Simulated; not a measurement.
**CH₇GeInO: trial inputs and their diagnosis**

Aim: try 4 inputs for CH₇GeInO as typed, read how each ends, and find what has to change.

Computed with an electronic-structure code, Gaussian basis. Level: the settings change from run to run.

### Step 1. The geometry

The structure was relaxed beforehand with PBE0-D4 in a triple-zeta def2 set. In takes a core potential in def2 sets; no spin-orbit term is included.

SMILES `[GeH3][O][CH2][InH2]`, 11 atoms, charge 0, spin multiplicity 1.

Atoms are counted from 1 here; the program's logs count them from 0.

Bond lengths: Ge1–O2 1.784 Å, Ge1–H5 1.542 Å, Ge1–H6 1.532 Å, Ge1–H7 1.542 Å, O2–C3 1.414 Å, C3–In4 2.176 Å, C3–H8 1.101 Å, C3–H9 1.101 Å, In4–H10 1.734 Å, In4–H11 1.725 Å. Angles: O2–Ge1–H5 108.7°, O2–Ge1–H6 105.5°, O2–Ge1–H7 108.6°, H5–Ge1–H6 112.1°, H5–Ge1–H7 109.7°, H6–Ge1–H7 112.1°, Ge1–O2–C3 116.9°, O2–C3–In4 110.3°, O2–C3–H8 111.8°, O2–C3–H9 111.8°, In4–C3–H8 108.4°, In4–C3–H9 108.4°, H8–C3–H9 106.0°, C3–In4–H10 118.9°, C3–In4–H11 120.4°, H10–In4–H11 120.7°.

### Step 2. Try 1

File in.yaml:

```yaml
crystal:
  periodic: [false, false, false]
  atoms:
    - {symbol: Ge, position_ang: [-0.194096, 2.107832, 0.482567]}
    - {symbol: O, position_ang: [0.492012, 0.466868, 0.345428]}
    - {symbol: C, position_ang: [-0.312228, -0.512660, -0.282076]}
    - {symbol: In, position_ang: [0.725806, -2.424128, -0.326148]}
    - {symbol: H, position_ang: [-0.497808, 2.635555, -0.933863]}
    - {symbol: H, position_ang: [0.879259, 2.941869, 1.190050]}
    - {symbol: H, position_ang: [-1.499236, 2.029556, 1.299586]}
    - {symbol: H, position_ang: [-0.566765, -0.231237, -1.315675]}
    - {symbol: H, position_ang: [-1.271397, -0.650137, 0.240848]}
    - {symbol: H, position_ang: [-0.061060, -3.789247, -1.049840]}
    - {symbol: H, position_ang: [2.305504, -2.574271, 0.349122]}
basis:
  gaussian: {orbitals: def2-mTZVP, fitting: {mean_field: cc-pVTZ-jkfit}}
hamiltonian: {xc: {name: SPW92}}
```

The run is started by

```sh
$ dft run in.yaml --threads 4 --pin off --events-out ev --progress --plain --max-ram 10444MiB
```

The log of the run:

```text
Functional definition: SPW92
  name "SPW92"
  cite "Dirac, Proc. Camb. Phil. Soc. 26, 376 (1930) doi:10.1017/S0305004100016108"
  cite "Slater, Phys. Rev. 81, 385 (1951) doi:10.1103/PhysRev.81.385"
  cite "Perdew & Wang, Phys. Rev. B 45, 13244 (1992) doi:10.1103/PhysRevB.45.13244"
  exchange = slater_x
  correlation = pw_c
Error: <dir> the basis set cc-pVTZ-JKFIT has no functions for In
```

Wall time 0.05 s (4 threads of Intel Xeon 6975P-C, shared host).

Diagnosis: The program refused the input. The fitting set named has no entry for an element of this molecule. Cure: leave the fitting key out, or name a set that covers all elements and suits the basis.

### Step 3. Try 2

File in.yaml:

```yaml
crystal:
  periodic: [false, false, false]
  atoms:
    - {symbol: Ge, position_ang: [-0.133288, 2.128394, 0.502094]}
    - {symbol: O, position_ang: [0.440072, 0.481538, 0.345459]}
    - {symbol: C, position_ang: [-0.299834, -0.514875, -0.290580]}
    - {symbol: In, position_ang: [0.714380, -2.458613, -0.334031]}
    - {symbol: H, position_ang: [-0.512731, 2.628302, -0.933097]}
    - {symbol: H, position_ang: [0.864297, 2.969577, 1.223006]}
    - {symbol: H, position_ang: [-1.504029, 2.026490, 1.280181]}
    - {symbol: H, position_ang: [-0.545402, -0.204211, -1.306327]}
    - {symbol: H, position_ang: [-1.269011, -0.614088, 0.249834]}
    - {symbol: H, position_ang: [-0.068900, -3.734906, -1.076577]}
    - {symbol: H, position_ang: [2.286008, -2.560967, 0.347719]}
basis:
  gaussian: {orbitals: def2-TZVPD}
magnetization: {spin_polarized: true, initial_magnetization: 1}
hamiltonian: {xc: {name: rPW86-PBE}, dispersion: d4}
output: {forces: true}
```

The command is unchanged.

The log of the run:

```text
Error: a molecule whose nuclei and cores have a total charge of 74 cannot have a net charge of 0 together with 1 unpaired electrons
```

Wall time 0.05 s (4 threads of Intel Xeon 6975P-C, shared host).

What is wrong: Refused before any calculation. The number of unpaired electrons doesn't fit the electron count. Its coordinates are also moved off the relaxed structure (shortest distance 1.09 Å, against 1.10 Å), and have to be restored too. Cure: make charge and initial_magnetization agree: an even electron count takes an even number of unpaired electrons.

### Step 4. Try 3

File in.yaml:

```yaml
crystal:
  periodic: [false, false, false]
  atoms:
    - {symbol: Ge, position_ang: [-0.194096, 2.107832, 0.482567]}
    - {symbol: O, position_ang: [0.492012, 0.466868, 0.345428]}
    - {symbol: C, position_ang: [-0.312228, -0.512660, -0.282076]}
    - {symbol: In, position_ang: [0.725806, -2.424128, -0.326148]}
    - {symbol: H, position_ang: [-0.497808, 2.635555, -0.933863]}
    - {symbol: H, position_ang: [0.879259, 2.941869, 1.190050]}
    - {symbol: H, position_ang: [-1.499236, 2.029556, 1.299586]}
    - {symbol: H, position_ang: [-0.566765, -0.231237, -1.315675]}
    - {symbol: H, position_ang: [-1.271397, -0.650137, 0.240848]}
    - {symbol: H, position_ang: [-0.061060, -3.789247, -1.049840]}
    - {symbol: H, position_ang: [2.305504, -2.574271, 0.349122]}
basis:
  gaussian: {orbitals: def2-TZVPP}
total_charge: -3
magnetization: {spin_polarized: true, initial_magnetization: 1}
hamiltonian: {xc: {name: wB97X}}
```

The command is unchanged.

The log of the run (excerpt; [...] marks lines left out):

```text
Functional definition: wB97X
  name "wB97X"
  cite "Chai & Head-Gordon, J. Chem. Phys. 128, 084106 (2008) doi:10.1063/1.2834918"
  cite "Becke, J. Chem. Phys. 107, 8554 (1997) doi:10.1063/1.475007"
[...]
  # The coefficients of nought are those of the uniform gas.
[...]
      + exact_x_lr(omega)
[...]
      + integral(e_c_pw_opposite_spin*poly(b97_u_opposite, 1, cos1, cos2, cos3, cos4))
1570 factors; their error is unknown
364 factors; integrals over basis functions are off by at most 1.4e-5 eV
[...]
mean field -64879.69189617 eV, -2384.2847001494 hartree, gradient 2.1e-5 eV, S^2 0.752223; 6 other end points of the search recorded, 0 dependent functions left out
reference -64879.69185839 eV, -2384.2846987612 hartree; 39, 38 occupied and 219, 220 virtual orbitals, 1570 factors
Total energy: -64879.69185839 eV, -2384.2846987612 hartree
```

Wall time 31 s (4 threads of Intel Xeon 6975P-C, shared host); peak memory 1.9 GiB.

**Diagnosis.** It ended without an error, which proves nothing about the input. The charge is far from anything that the molecule holds. The typed spin has to follow the charge. It asks for charge -3; the species has 0. Its energy belongs to another ion. Cure: type the charge that the molecule really has.

### Step 5. Try 4

File in.yaml:

```yaml
crystal:
  periodic: [false, false, false]
  atoms:
    - {symbol: Ge, position_ang: [-0.135867, 1.264699, 0.337797]}
    - {symbol: O, position_ang: [0.295207, 0.280121, 0.241799]}
    - {symbol: C, position_ang: [-0.218560, -0.358862, -0.169245]}
    - {symbol: In, position_ang: [0.508064, -1.454477, -0.195689]}
    - {symbol: H, position_ang: [-0.348465, 1.844889, -0.653704]}
    - {symbol: H, position_ang: [0.615481, 1.765122, 0.714030]}
    - {symbol: H, position_ang: [-1.049465, 1.420689, 0.909711]}
    - {symbol: H, position_ang: [-0.396736, -0.161866, -0.920972]}
    - {symbol: H, position_ang: [-0.762838, -0.455096, 0.144509]}
    - {symbol: H, position_ang: [-0.036636, -2.273548, -0.734888]}
    - {symbol: H, position_ang: [1.613853, -1.801990, 0.244385]}
basis:
  gaussian: {orbitals: def2-TZVP, final_grid: {core_spheres: 8, valence_spheres: 7, degree: 23}}
magnetization: {spin_polarized: true, initial_magnetization: 0}
hamiltonian: {xc: {name: r2SCAN0}, pseudopotentials: {relativity: scalar}}
```

Launched as before.

The log of the run (excerpt; [...] marks lines left out):

```text
Functional definition: r2SCAN0
  name "r2SCAN0"
  cite "Bursch, Neugebauer, Ehlert & Grimme, J. Chem. Phys. 156, 134105 (2022) doi:10.1063/5.0086040"
  cite "Furness, Kaplan, Ning, Perdew & Sun, J. Phys. Chem. Lett. 11, 8208 (2020) doi:10.1021/acs.jpclett.0c02405"
  cite "Furness, Kaplan, Ning, Perdew & Sun, J. Phys. Chem. Lett. 11, 9248 (2020) doi:10.1021/acs.jpclett.0c03077"
  parent r2scan
[...]
1521 factors; their error is unknown
[...]
mean field -65255.95800421 eV, -2398.1122245776 hartree, gradient 1.8e-5 eV, S^2 0.987537; 5 other end points of the search recorded, 0 dependent functions left out
reference -65255.95802875 eV, -2398.1122254795 hartree; 37, 37 occupied and 165, 165 virtual orbitals, 1521 factors
Total energy: -65255.95802875 eV, -2398.1122254795 hartree
Relativity: scalar
```

It took 15 s on 4 threads of Intel Xeon 6975P-C, shared host; peak memory 1.3 GiB.

What is wrong: It ended without an error, which proves nothing about the input. The geometry is squeezed well below its size. The shortest distance is 0.64 Å (C3–H9), against 1.10 Å in the relaxed molecule. Its energy is no property of the relaxed molecule. Fix: use the relaxed coordinates.

### Step 6. How the tries ended

| try | level | ended | cause | time |
| --- | --- | --- | --- | --- |
| 1 | SPW92/def2-mTZVP | refused | the fitting set named has no entry for an element of this molecule | 0.05 s |
| 2 | rPW86-PBE/def2-TZVPD | refused | the number of unpaired electrons doesn't fit the electron count | 0.05 s |
| 3 | wB97X/def2-TZVPP | converged | the charge is far from anything that the molecule holds | 31 s |
| 4 | r2SCAN0/def2-TZVP | converged | the geometry is squeezed well below its size | 15 s |

**Reading.** 2 refused, 2 converged. A refusal costs next to no computing time. The dangerous case is the input that converges on a wrong geometry, charge, spin, basis or grid: often only a look at the input shows it.

A small anion of this charge may not be bound in the gas phase; the finite basis can hold electrons that would leave.
